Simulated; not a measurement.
# C₃H₁₀O₄Ti: a spread of methods and bases

Aim: run C₃H₁₀O₄Ti under a spread of inputs, and see what each costs and gives.

Method: the settings change from run to run; program: unnamed code, Gaussian basis.

### 1 The geometry

The structure was relaxed beforehand with PBE0-D4 in a triple-zeta def2 set.

18 atoms, charge 0, spin multiplicity 1.

Atoms are counted from 1 here; the program's logs count them from 0.

Bond lengths: C1–O2 1.392 Å, C1–H9 1.095 Å, C1–H10 1.096 Å, C1–H11 1.095 Å, O2–Ti3 1.787 Å, Ti3–O4 1.815 Å, Ti3–O5 1.786 Å, Ti3–O7 1.787 Å, O4–H12 0.957 Å, O5–C6 1.391 Å, C6–H13 1.096 Å, C6–H14 1.096 Å, C6–H15 1.095 Å, O7–C8 1.391 Å, C8–H16 1.095 Å, C8–H17 1.096 Å, C8–H18 1.096 Å. Angles: O2–C1–H9 110.2°, O2–C1–H10 111.3°, O2–C1–H11 110.1°, H9–C1–H10 108.5°, H9–C1–H11 108.3°, H10–C1–H11 108.4°, C1–O2–Ti3 144.7°, O2–Ti3–O4 110.1°, O2–Ti3–O5 108.1°, O2–Ti3–O7 109.6°, O4–Ti3–O5 108.8°, O4–Ti3–O7 110.0°, O5–Ti3–O7 110.2°, Ti3–O4–H12 128.9°, Ti3–O5–C6 147.3°, O5–C6–H13 110.3°, O5–C6–H14 111.2°, O5–C6–H15 110.0° and more.

### 2 PBE-QIDH/x2c-TZVPPall

Options: multiplicity 3, atoms shaken by 0.08 Å, density fitting with def2-universal-jkfit, high accuracy.

File in.yaml:

```yaml
crystal:
  periodic: [false, false, false]
  atoms:
    - {symbol: C, position_ang: [-2.327420, 1.735153, -0.101906]}
    - {symbol: O, position_ang: [-1.235583, 0.951550, 0.642147]}
    - {symbol: Ti, position_ang: [0.379239, 0.039882, 0.507762]}
    - {symbol: O, position_ang: [1.365017, 0.963730, 1.725598]}
    - {symbol: O, position_ang: [1.133177, 0.379412, -0.990133]}
    - {symbol: C, position_ang: [1.941311, 0.709276, -1.918859]}
    - {symbol: O, position_ang: [0.163116, -1.687660, 0.757012]}
    - {symbol: C, position_ang: [-0.594718, -2.685472, 0.911791]}
    - {symbol: H, position_ang: [-2.350773, 2.660559, 0.351257]}
    - {symbol: H, position_ang: [-1.815898, 1.890738, -1.201544]}
    - {symbol: H, position_ang: [-3.142759, 1.030015, -0.180035]}
    - {symbol: H, position_ang: [1.906267, 0.422618, 2.337289]}
    - {symbol: H, position_ang: [2.653787, -0.112074, -2.225603]}
    - {symbol: H, position_ang: [2.872995, 1.256106, -0.985689]}
    - {symbol: H, position_ang: [1.865285, 1.442097, -2.581236]}
    - {symbol: H, position_ang: [-0.303909, -3.271076, 2.020329]}
    - {symbol: H, position_ang: [-1.681160, -2.464545, 1.248914]}
    - {symbol: H, position_ang: [-0.688988, -3.388937, 0.266181]}
basis:
  gaussian: {orbitals: x2c-TZVPPall, fitting: {mean_field: def2-universal-jkfit}}
magnetization: {spin_polarized: true, initial_magnetization: 2}
hamiltonian: {xc: {name: PBE-QIDH}}
accuracy: high
```

On the command line:

```sh
$ dft run in.yaml --threads 5 --pin off --events-out ev --progress --plain --max-ram 66560MiB --backend cuda --devices 0, --max-vram 37GiB
```

The program printed:

```text
Functional definition: PBE-QIDH
  name "PBE-QIDH"
  cite "Brémond, Sancho-García, Pérez-Jiménez & Adamo, J. Chem. Phys. 141, 031101 (2014) doi:10.1063/1.4890314"
  cite "Perdew, Burke & Ernzerhof, Phys. Rev. Lett. 77, 3865 (1996) doi:10.1103/PhysRevLett.77.3865"
  parameter a = 3^(-1/3)
  parameter c = 1/3
  exchange = (1 - a)*pbe_x + a*exact_x
  correlation = (1 - c)*pbe_c + c*(mp2_os + mp2_ss)
977 factors; integrals over basis functions are off by at most 1.1e0 eV
mean field evaluation 1: about -34644.8343 eV, gradient 6.2e1 eV
mean field evaluation 2: about -34644.8338 eV, gradient 6.2e1 eV
mean field evaluation 4: about -34658.0106 eV, gradient 2.4e1 eV
mean field evaluation 8: about -34660.9189 eV, gradient 1.1e0 eV
mean field evaluation 16: about -34661.0189 eV, gradient 2.8e-1 eV
mean field evaluation 32: about -34661.4173 eV, gradient 5.9e0 eV
mean field evaluation 64: about -34646.6847 eV, gradient 5.6e1 eV
mean field evaluation 96: about -34657.7072 eV, gradient 8.8e0 eV
mean field evaluation 128: about -34661.6928 eV, gradient 3.6e-1 eV
mean field -34661.72197928 eV, -1273.7947881794 hartree, gradient 6.8e-8 eV, S^2 2.010256; 14 other end points of the search recorded, 0 dependent functions left out
12 core orbitals not correlated: weight in the atoms' cores, before any rotation towards them, 1.000 or more for the frozen orbitals, at most 0.000 for the correlated occupied ones
reference -34661.72198120 eV, -1273.7947882501 hartree; 30, 28 occupied and 379, 381 virtual orbitals, 977 factors
second order -56.08736521 eV of doubles, -0.00000000 eV of singles
Total energy: -34680.41776960 eV, -1274.4818458015 hartree
Relativity: scalar
```

Run time: 33 s. Hardware: 1 × H100 (card shared with other runs) with 5 threads of AMD EPYC 7R13, shared host; peak host memory 1.9 GiB.

⟨S²⟩ 2.010.

### 3 B2PLYP/cc-pVDZ

Options: atoms shaken by 0.03 Å.

File in.yaml:

```yaml
crystal:
  periodic: [false, false, false]
  atoms:
    - {symbol: C, position_ang: [-2.198813, 1.620881, -0.194064]}
    - {symbol: O, position_ang: [-1.289545, 0.825168, 0.574998]}
    - {symbol: Ti, position_ang: [0.347905, 0.070478, 0.613840]}
    - {symbol: O, position_ang: [1.428130, 0.837787, 1.800290]}
    - {symbol: O, position_ang: [1.047052, 0.386109, -1.018412]}
    - {symbol: C, position_ang: [2.130924, 0.832723, -1.814511]}
    - {symbol: O, position_ang: [0.144245, -1.625841, 0.852110]}
    - {symbol: C, position_ang: [-0.710027, -2.761088, 1.015333]}
    - {symbol: H, position_ang: [-2.300620, 2.659781, 0.216819]}
    - {symbol: H, position_ang: [-1.866666, 1.740631, -1.282667]}
    - {symbol: H, position_ang: [-3.188906, 1.170213, -0.174365]}
    - {symbol: H, position_ang: [1.892576, 0.403363, 2.539573]}
    - {symbol: H, position_ang: [2.695188, 0.048026, -2.234353]}
    - {symbol: H, position_ang: [2.816603, 1.443298, -1.123217]}
    - {symbol: H, position_ang: [1.830540, 1.439979, -2.601624]}
    - {symbol: H, position_ang: [-0.404449, -3.325810, 1.895275]}
    - {symbol: H, position_ang: [-1.731945, -2.398332, 1.139737]}
    - {symbol: H, position_ang: [-0.687959, -3.350419, 0.099779]}
basis:
  gaussian: {orbitals: cc-pVDZ}
hamiltonian: {xc: {name: B2PLYP}}
output: {forces: true}
```

On the command line:

```sh
$ dft run in.yaml --threads 5 --pin off --events-out ev --progress --plain --max-ram 66560MiB --backend cpu
```

The program printed (excerpt; [...] marks lines left out):

```text
Functional definition: B2PLYP
  name "B2PLYP"
  cite "Grimme, J. Chem. Phys. 124, 034108 (2006) doi:10.1063/1.2148954"
  cite "Becke, Phys. Rev. A 38, 3098 (1988) doi:10.1103/PhysRevA.38.3098"
  cite "Lee, Yang & Parr, Phys. Rev. B 37, 785 (1988) doi:10.1103/PhysRevB.37.785"
[...]
1791 factors; integrals over basis functions are off by at most 1.3e-3 eV
[...]
mean field -34553.38121842 eV, -1269.8133386538 hartree, gradient 1.5e-6 eV, S^2 0.000000; 0 other end points of the search recorded, 0 dependent functions left out
12 core orbitals not correlated: weight in the atoms' cores, before any rotation towards them, 1.000 or more for the frozen orbitals, at most 0.000 for the correlated occupied ones
reference -34553.38147327 eV, -1269.8133480196 hartree; 29, 29 occupied and 150, 150 virtual orbitals, 1791 factors
second order -52.64498657 eV of doubles, -0.00000000 eV of singles
[...]
Atom 8 at    -2.300620     2.659781     0.216819 Å, force     0.233376    -0.593427     0.002588 eV/Å
Atom 9 at    -1.866666     1.740631    -1.282667 Å, force    -0.192435    -0.339791     1.138662 eV/Å
Atom 10 at    -3.188906     1.170213    -0.174365 Å, force    -0.382283    -0.299464    -0.030941 eV/Å
Atom 11 at     1.892576     0.403363     2.539573 Å, force    -0.153659     0.281754    -0.319433 eV/Å
Atom 12 at     2.695188     0.048026    -2.234353 Å, force     0.852877    -1.668513    -0.480860 eV/Å
Atom 13 at     2.816603     1.443298    -1.123217 Å, force    -0.541142    -0.600354    -0.985119 eV/Å
Atom 14 at     1.830540     1.439979    -2.601624 Å, force    -1.093471     1.564039    -1.750549 eV/Å
Atom 15 at    -0.404449    -3.325810     1.895275 Å, force     0.138355    -0.311162     0.159400 eV/Å
Atom 16 at    -1.731945    -2.398332     1.139737 Å, force    -0.395499     0.029104     0.204148 eV/Å
Atom 17 at    -0.687959    -3.350419     0.099779 Å, force     0.191854    -0.443684    -0.182693 eV/Å
Dipole moment:    -0.044415    -0.299117    -0.025866 e Å
```

It took 15 s on 5 threads of AMD EPYC 7R13, shared host.

Largest force 4.007 eV/Å, dipole 1.46 D.

### 4 wB97X/def2-SVP

This run has atoms shaken by 0.15 Å, high accuracy.

File in.yaml:

```yaml
crystal:
  periodic: [false, false, false]
  atoms:
    - {symbol: C, position_ang: [-2.031444, 1.570044, -0.288850]}
    - {symbol: O, position_ang: [-1.288887, 0.891276, 0.312372]}
    - {symbol: Ti, position_ang: [0.204257, 0.045269, 0.732839]}
    - {symbol: O, position_ang: [1.259124, 0.838075, 1.920429]}
    - {symbol: O, position_ang: [0.872071, 0.417906, -1.104645]}
    - {symbol: C, position_ang: [2.166052, 0.904528, -1.326112]}
    - {symbol: O, position_ang: [0.556106, -1.340815, 0.770670]}
    - {symbol: C, position_ang: [-0.654802, -2.568383, 0.983345]}
    - {symbol: H, position_ang: [-2.274492, 2.682309, 0.406567]}
    - {symbol: H, position_ang: [-2.117581, 1.665919, -1.266556]}
    - {symbol: H, position_ang: [-3.106544, 0.810390, -0.046097]}
    - {symbol: H, position_ang: [2.013612, 0.384753, 2.554168]}
    - {symbol: H, position_ang: [2.839235, -0.039117, -2.164283]}
    - {symbol: H, position_ang: [2.721206, 1.167472, -1.453081]}
    - {symbol: H, position_ang: [1.818659, 1.487028, -2.628319]}
    - {symbol: H, position_ang: [-0.536891, -3.396542, 1.519594]}
    - {symbol: H, position_ang: [-1.331817, -2.190464, 1.437891]}
    - {symbol: H, position_ang: [-0.479042, -3.239320, 0.384211]}
basis:
  gaussian: {orbitals: def2-SVP}
hamiltonian: {xc: {name: wB97X}}
accuracy: high
```

Same command.

The program printed (excerpt; [...] marks lines left out):

```text
Functional definition: wB97X
  name "wB97X"
  cite "Chai & Head-Gordon, J. Chem. Phys. 128, 084106 (2008) doi:10.1063/1.2834918"
  cite "Becke, J. Chem. Phys. 107, 8554 (1997) doi:10.1063/1.475007"
[...]
  # The coefficients of nought are those of the uniform gas.
[...]
      + exact_x_lr(omega)
[...]
      + integral(e_c_pw_opposite_spin*poly(b97_u_opposite, 1, cos1, cos2, cos3, cos4))
4357 factors; integrals over basis functions are off by at most 7.0e-8 eV
621 factors; integrals over basis functions are off by at most 2.5e-9 eV
[...]
mean field -34538.73386571 eV, -1269.2750583701 hartree, gradient 5.3e-8 eV, S^2 0.000000; 0 other end points of the search recorded, 0 dependent functions left out
reference -34538.73385808 eV, -1269.2750580899 hartree; 41, 41 occupied and 138, 138 virtual orbitals, 4357 factors
Total energy: -34538.73385808 eV, -1269.2750580899 hartree
```

Wall time 24 s (5 threads of AMD EPYC 7R13, shared host); peak memory 1.9 GiB.

### 5 B97M-V/def2-SVP

This run has atoms shaken by 0.15 Å.

File in.yaml:

```yaml
crystal:
  periodic: [false, false, false]
  atoms:
    - {symbol: C, position_ang: [-2.040435, 1.648997, -0.304235]}
    - {symbol: O, position_ang: [-1.180136, 0.887732, 0.597362]}
    - {symbol: Ti, position_ang: [0.378716, 0.077508, 0.596202]}
    - {symbol: O, position_ang: [1.538125, 0.883837, 1.788656]}
    - {symbol: O, position_ang: [0.835717, 0.288795, -1.295076]}
    - {symbol: C, position_ang: [2.147894, 0.807887, -1.719346]}
    - {symbol: O, position_ang: [0.283965, -1.551395, 0.709952]}
    - {symbol: C, position_ang: [-0.757714, -2.749054, 1.009608]}
    - {symbol: H, position_ang: [-2.489529, 2.792987, 0.474060]}
    - {symbol: H, position_ang: [-1.820233, 1.788472, -1.359937]}
    - {symbol: H, position_ang: [-3.003286, 1.192339, -0.230586]}
    - {symbol: H, position_ang: [1.820918, 0.529271, 2.281787]}
    - {symbol: H, position_ang: [2.549177, 0.203088, -2.226360]}
    - {symbol: H, position_ang: [2.632149, 1.277601, -1.357811]}
    - {symbol: H, position_ang: [1.598543, 1.701594, -2.639091]}
    - {symbol: H, position_ang: [-0.468670, -3.319506, 1.974168]}
    - {symbol: H, position_ang: [-1.743345, -2.212383, 0.999063]}
    - {symbol: H, position_ang: [-0.778683, -3.065048, 0.058457]}
basis:
  gaussian: {orbitals: def2-SVP}
hamiltonian: {xc: {name: B97M-V}}
output: {forces: true}
```

Launched as before.

The program printed (excerpt; [...] marks lines left out):

```text
Functional definition: B97M-V
  name "B97M-V"
  cite "Mardirossian & Head-Gordon, J. Chem. Phys. 142, 074111 (2015) doi:10.1063/1.4907719"
  cite "Becke, J. Chem. Phys. 107, 8554 (1997) doi:10.1063/1.475007"
  cite "Vydrov & Van Voorhis, J. Chem. Phys. 133, 244103 (2010) doi:10.1063/1.3521275"
  # Of w^i u^j: cxij and so on, Table III.
[...]
  gx(w, u) = cx00 + cx01*u + cx02*u^2 + (cx10 + cx11*u)*w
  gss(w, u) = css00 + css02*u^2 + css10*w + (css32*w^3 + css42*w^4)*u^2
  gos(w, u) = cos00 + cos01*u + cos03*u^3 + cos10*w + cos32*w^3*u^2
[...]
      + integral(e_c_pw_mod_opposite_spin*gos(b97_w_opposite, b97_u_opposite)) + vv10(b, c)
2006 factors; their error is unknown
[...]
mean field -34547.75727992 eV, -1269.6066627262 hartree, gradient 1.3e-5 eV, S^2 0.000000; 0 other end points of the search recorded, 0 dependent functions left out
[...]
Atom 8 at    -2.489529     2.792987     0.474060 Å, force     1.869218    -2.785376    -2.784921 eV/Å
Atom 9 at    -1.820233     1.788472    -1.359937 Å, force     1.050406     0.310696     0.067171 eV/Å
Atom 10 at    -3.003286     1.192339    -0.230586 Å, force    -0.896113    -0.789552    -0.287165 eV/Å
Atom 11 at     1.820918     0.529271     2.281787 Å, force    20.862190   -25.300980    35.864872 eV/Å
Atom 12 at     2.549177     0.203088    -2.226360 Å, force     5.977556    -9.444244    -7.641540 eV/Å
Atom 13 at     2.632149     1.277601    -1.357811 Å, force    19.402311    19.521672    17.165674 eV/Å
Atom 14 at     1.598543     1.701594    -2.639091 Å, force     2.367962    -2.248568     2.090810 eV/Å
Atom 15 at    -0.468670    -3.319506     1.974168 Å, force    -0.448676     0.816110    -2.111900 eV/Å
Atom 16 at    -1.743345    -2.212383     0.999063 Å, force     0.677781    -0.346228     1.093438 eV/Å
Atom 17 at    -0.778683    -3.065048     0.058457 Å, force     0.450865    -3.021702    -3.325762 eV/Å
Dipole moment:    -0.312101    -0.734961     0.240000 e Å
```

Run time: 9 s. Hardware: 5 threads of AMD EPYC 7R13, shared host.

Largest force 48.597 eV/Å, dipole 4.00 D.

(Continued in part 2 of 2.)
